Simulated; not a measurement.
Crystal: LaFeAsO.

```xyz
8
Lattice="4.0353 0.0000 0.0000 0.0000 4.0353 0.0000 0.0000 0.0000 8.7409" Properties=species:S:1:pos:R:3 pbc="T T T"
La    0.0000    2.0177    7.5037
La    2.0177    0.0000    1.2372
As    0.0000    2.0177    3.0488
As    2.0177    0.0000    5.6921
Fe    2.0177    2.0177    4.3704
Fe    0.0000    0.0000    4.3704
O     2.0177    2.0177    0.0000
O     0.0000    0.0000    0.0000
```

Below is the output of the program for this cell. Logs are shortened: lines on timing, memory, paths and dates and some standing lists are left out, and cuts for length are marked.

```text
Warning: RAYON_NUM_THREADS=4 ignored (pool sized by the plan → 4); use --threads N
Engine: dft, x86_64-unknown-linux-gnu
Pseudopotentials: kind: paw
Pseudopotential: La, paw, valence charge 11, recommended cutoff 420 eV (normal), La.paw
Pseudopotential: As, paw, valence charge 15, recommended cutoff 420 eV (normal), As.paw
Pseudopotential: Fe, paw, valence charge 16, recommended cutoff 420 eV (normal), Fe.paw
Pseudopotential: O, paw, valence charge 6, recommended cutoff 420 eV (normal), O.paw
Functional definition: PBEsol
  exchange = pbesol_x
  correlation = pbesol_c
Crystal: 8 atoms, lattice volume = 142.336 Å³
Basis set: ecut = 420 eV, 2773 PW (Γ), exchange–correlation on 54×54×120 points (8 copies of the dense FFT grid, shifted against one another)
Bands: 58, of which v1, the nominal top of the filled ones, is band 48 counted from 1 (47 counted from 0)
Symmetry: 16 space group operations
Space group: P4/nmm (ITA 129), of the structure as read, at distance tolerance 5.2e-5 Å
k-points: 20 of 147
Non-local potential: La, projectors of the file, l = 0: 3, l = 1: 2, l = 2: 2, l = 3: 3
[... 47 lines left out ...]
  E_core_change = 2.700855  (= ΣΔE_core)
  E_smearing   = -0.030461  (= −TS)
  E_closure    = -0.000000  (closes the sum)
  Σ components = -31977.323493   (vs F -31977.323493, Δ=0.00e0)
--- Forces (eV/Å), atoms counted from 1 ---
  atom   1  La     0.00000000     0.00000000     0.09163491
  atom   2  La     0.00000000     0.00000000    -0.09163491
  atom   3  As     0.00000000     0.00000000     1.52670606
  atom   4  As     0.00000000     0.00000000    -1.52670606
  atom   5  Fe     0.00000000     0.00000000     0.00000000
  atom   6  Fe     0.00000000     0.00000000    -0.00000000
  atom   7  O      0.00000000     0.00000000    -0.00000000
  atom   8  O      0.00000000     0.00000000    -0.00000000
  max |Σ_I F_I| component: 3.61e-16 eV/Å
--- Stress (GPa, compression-positive) ---
       -8.473177       0.000000       0.000000
        0.000000      -8.473177       0.000000
        0.000000       0.000000      -7.730687
  P = ⅓ Tr σ = -8.2257 GPa (-82.257 kbar)
--- Band table (eV; the first three rows and the last of 20) ---
  k-point 0: bands = ["-73.7985", "-73.7881", "-40.1155", "-40.1155", "-40.0568", "-40.0568", "-39.8916", "-39.8788", "-22.9291", "-22.9273", "-22.9188", "-22.9182", "-22.9182", "-22.9179", "-22.9177", "-22.9177", "-22.9032", "-22.9030", "-19.7240", "-19.4994", "-6.9664", "-5.6144", "-3.6040", "-3.6040", "-3.1945", "-3.1100", "-3.1100", "-1.8944", "0.7012", "1.7186", "7.2212", "7.6335", "7.9043", "7.9043", "8.1282", "8.9650", "8.9650", "9.1219", "9.6988", "9.6988", "10.0469", "10.0469", "10.3691", "11.6386", "12.0222", "12.3621", "12.5015", "12.5015", "12.9438", "13.2816", "14.3424", "14.4621", "14.7230", "14.7230", "14.9839", "15.2057", "15.2057", "15.2588"]
  k-point 1: bands = ["-73.7985", "-73.7881", "-40.1155", "-40.1155", "-40.0568", "-40.0568", "-39.8916", "-39.8788", "-22.9291", "-22.9273", "-22.9188", "-22.9182", "-22.9182", "-22.9179", "-22.9178", "-22.9178", "-22.9032", "-22.9030", "-19.7239", "-19.4995", "-6.9655", "-5.6144", "-3.6041", "-3.6041", "-3.2166", "-3.1099", "-3.1099", "-1.8523", "0.6504", "1.7571", "6.9476", "7.6280", "7.8920", "7.8920", "8.5551", "9.0540", "9.0643", "9.0643", "9.5020", "9.5020", "10.1693", "10.1693", "10.3692", "11.7182", "12.1079", "12.3612", "12.5033", "12.5033", "12.9365", "12.9438", "13.9879", "14.5546", "14.5546", "14.6902", "14.9830", "15.2989", "15.2989", "15.3368"]
  k-point 2: bands = ["-73.7980", "-73.7886", "-40.1128", "-40.1126", "-40.0599", "-40.0597", "-39.8909", "-39.8794", "-22.9288", "-22.9272", "-22.9188", "-22.9184", "-22.9182", "-22.9180", "-22.9179", "-22.9178", "-22.9031", "-22.9029", "-19.7034", "-19.5005", "-6.9964", "-5.9202", "-3.5704", "-3.3920", "-3.2417", "-3.1237", "-3.1103", "-1.7669", "0.7652", "1.7332", "7.3750", "7.7063", "7.9376", "7.9533", "8.1027", "8.8830", "9.1487", "9.1737", "9.5195", "9.6406", "9.6998", "9.9685", "10.4660", "11.6980", "12.0483", "12.1701", "12.2573", "12.3355", "13.0794", "13.4513", "13.8007", "14.5176", "14.5369", "14.8731", "15.0815", "15.0924", "15.1978", "15.2320"]
  k-point 19: bands = ["-73.7935", "-73.7930", "-40.1224", "-40.1195", "-40.0545", "-40.0516", "-39.8852", "-39.8845", "-22.9266", "-22.9265", "-22.9201", "-22.9201", "-22.9189", "-22.9189", "-22.9182", "-22.9181", "-22.9025", "-22.9025", "-19.5173", "-19.5058", "-7.3245", "-7.2903", "-3.6486", "-3.5161", "-3.5034", "-3.3872", "-1.4979", "-1.4327", "1.7333", "1.8000", "7.2508", "7.5015", "7.7196", "7.9895", "8.9215", "8.9506", "9.2896", "9.4276", "9.4300", "9.6105", "10.0368", "10.1830", "10.8923", "10.9532", "11.0818", "11.1887", "11.8505", "12.0180", "12.1530", "12.2541", "13.1815", "13.2175", "14.9824", "15.0149", "15.0955", "15.1467", "15.2307", "15.2412"]
```

Problem. Write the input and the command behind it.

Solution. Single point with PBEsol, no spin polarisation. The files as run (others can give the same):

input.yaml
```yaml
crystal:
  lattice:
    - [4.03533, 0.0, 0.0]
    - [0.0, 4.03533, 0.0]
    - [0.0, 0.0, 8.7409]
  atoms:
    - { symbol: La, position: [0.0, 0.5, 0.85846] }
    - { symbol: La, position: [0.5, 0.0, 0.14154] }
    - { symbol: As, position: [0.0, 0.5, 0.3488] }
    - { symbol: As, position: [0.5, 0.0, 0.6512] }
    - { symbol: Fe, position: [0.5, 0.5, 0.5] }
    - { symbol: Fe, position: [0.0, 0.0, 0.5] }
    - { symbol: O, position: [0.5, 0.5, 0.0] }
    - { symbol: O, position: [0.0, 0.0, 0.0] }
hamiltonian:
  xc: pbesol
  pseudopotentials: { kind: paw }
kpoints:
  mp_grid: { grid: [7, 7, 3] }
scf:
  occupations: { method: fermi_dirac, width: 0.05 }
output:
  forces: true
  stress: true
  eigenvalues: true
  write_density: true
  write_potential: true
  elf: true
  volumetric_format: npy
```

Potentials or basis: built-in PAW.
Run with:
```bash
$ dft run input.yaml --threads 4 --pin off --max-ram 11264MiB --backend cpu --events-out ev --progress --plain --runs-dir out
```

Caveat: the run has no spin polarisation; semilocal functionals often make such compounds metallic where correlation or magnetic order opens a gap, which also shifts bond lengths; the PAW data sets come from PBE, with cores solved anew for the run's functional, which leaves a small shift of forces and pressure; forces of over 1 eV/Å show positions far from the minimum, so gaps and moduli don't describe the material at rest.

Run time: the PBEsol single point behind this (8 atoms in its input) took 2.8 s of wall time on 4 threads of AMD EPYC 9R14 (Zen 4), with a peak memory of 0.68 GiB. The host was shared, and the program was a development build.
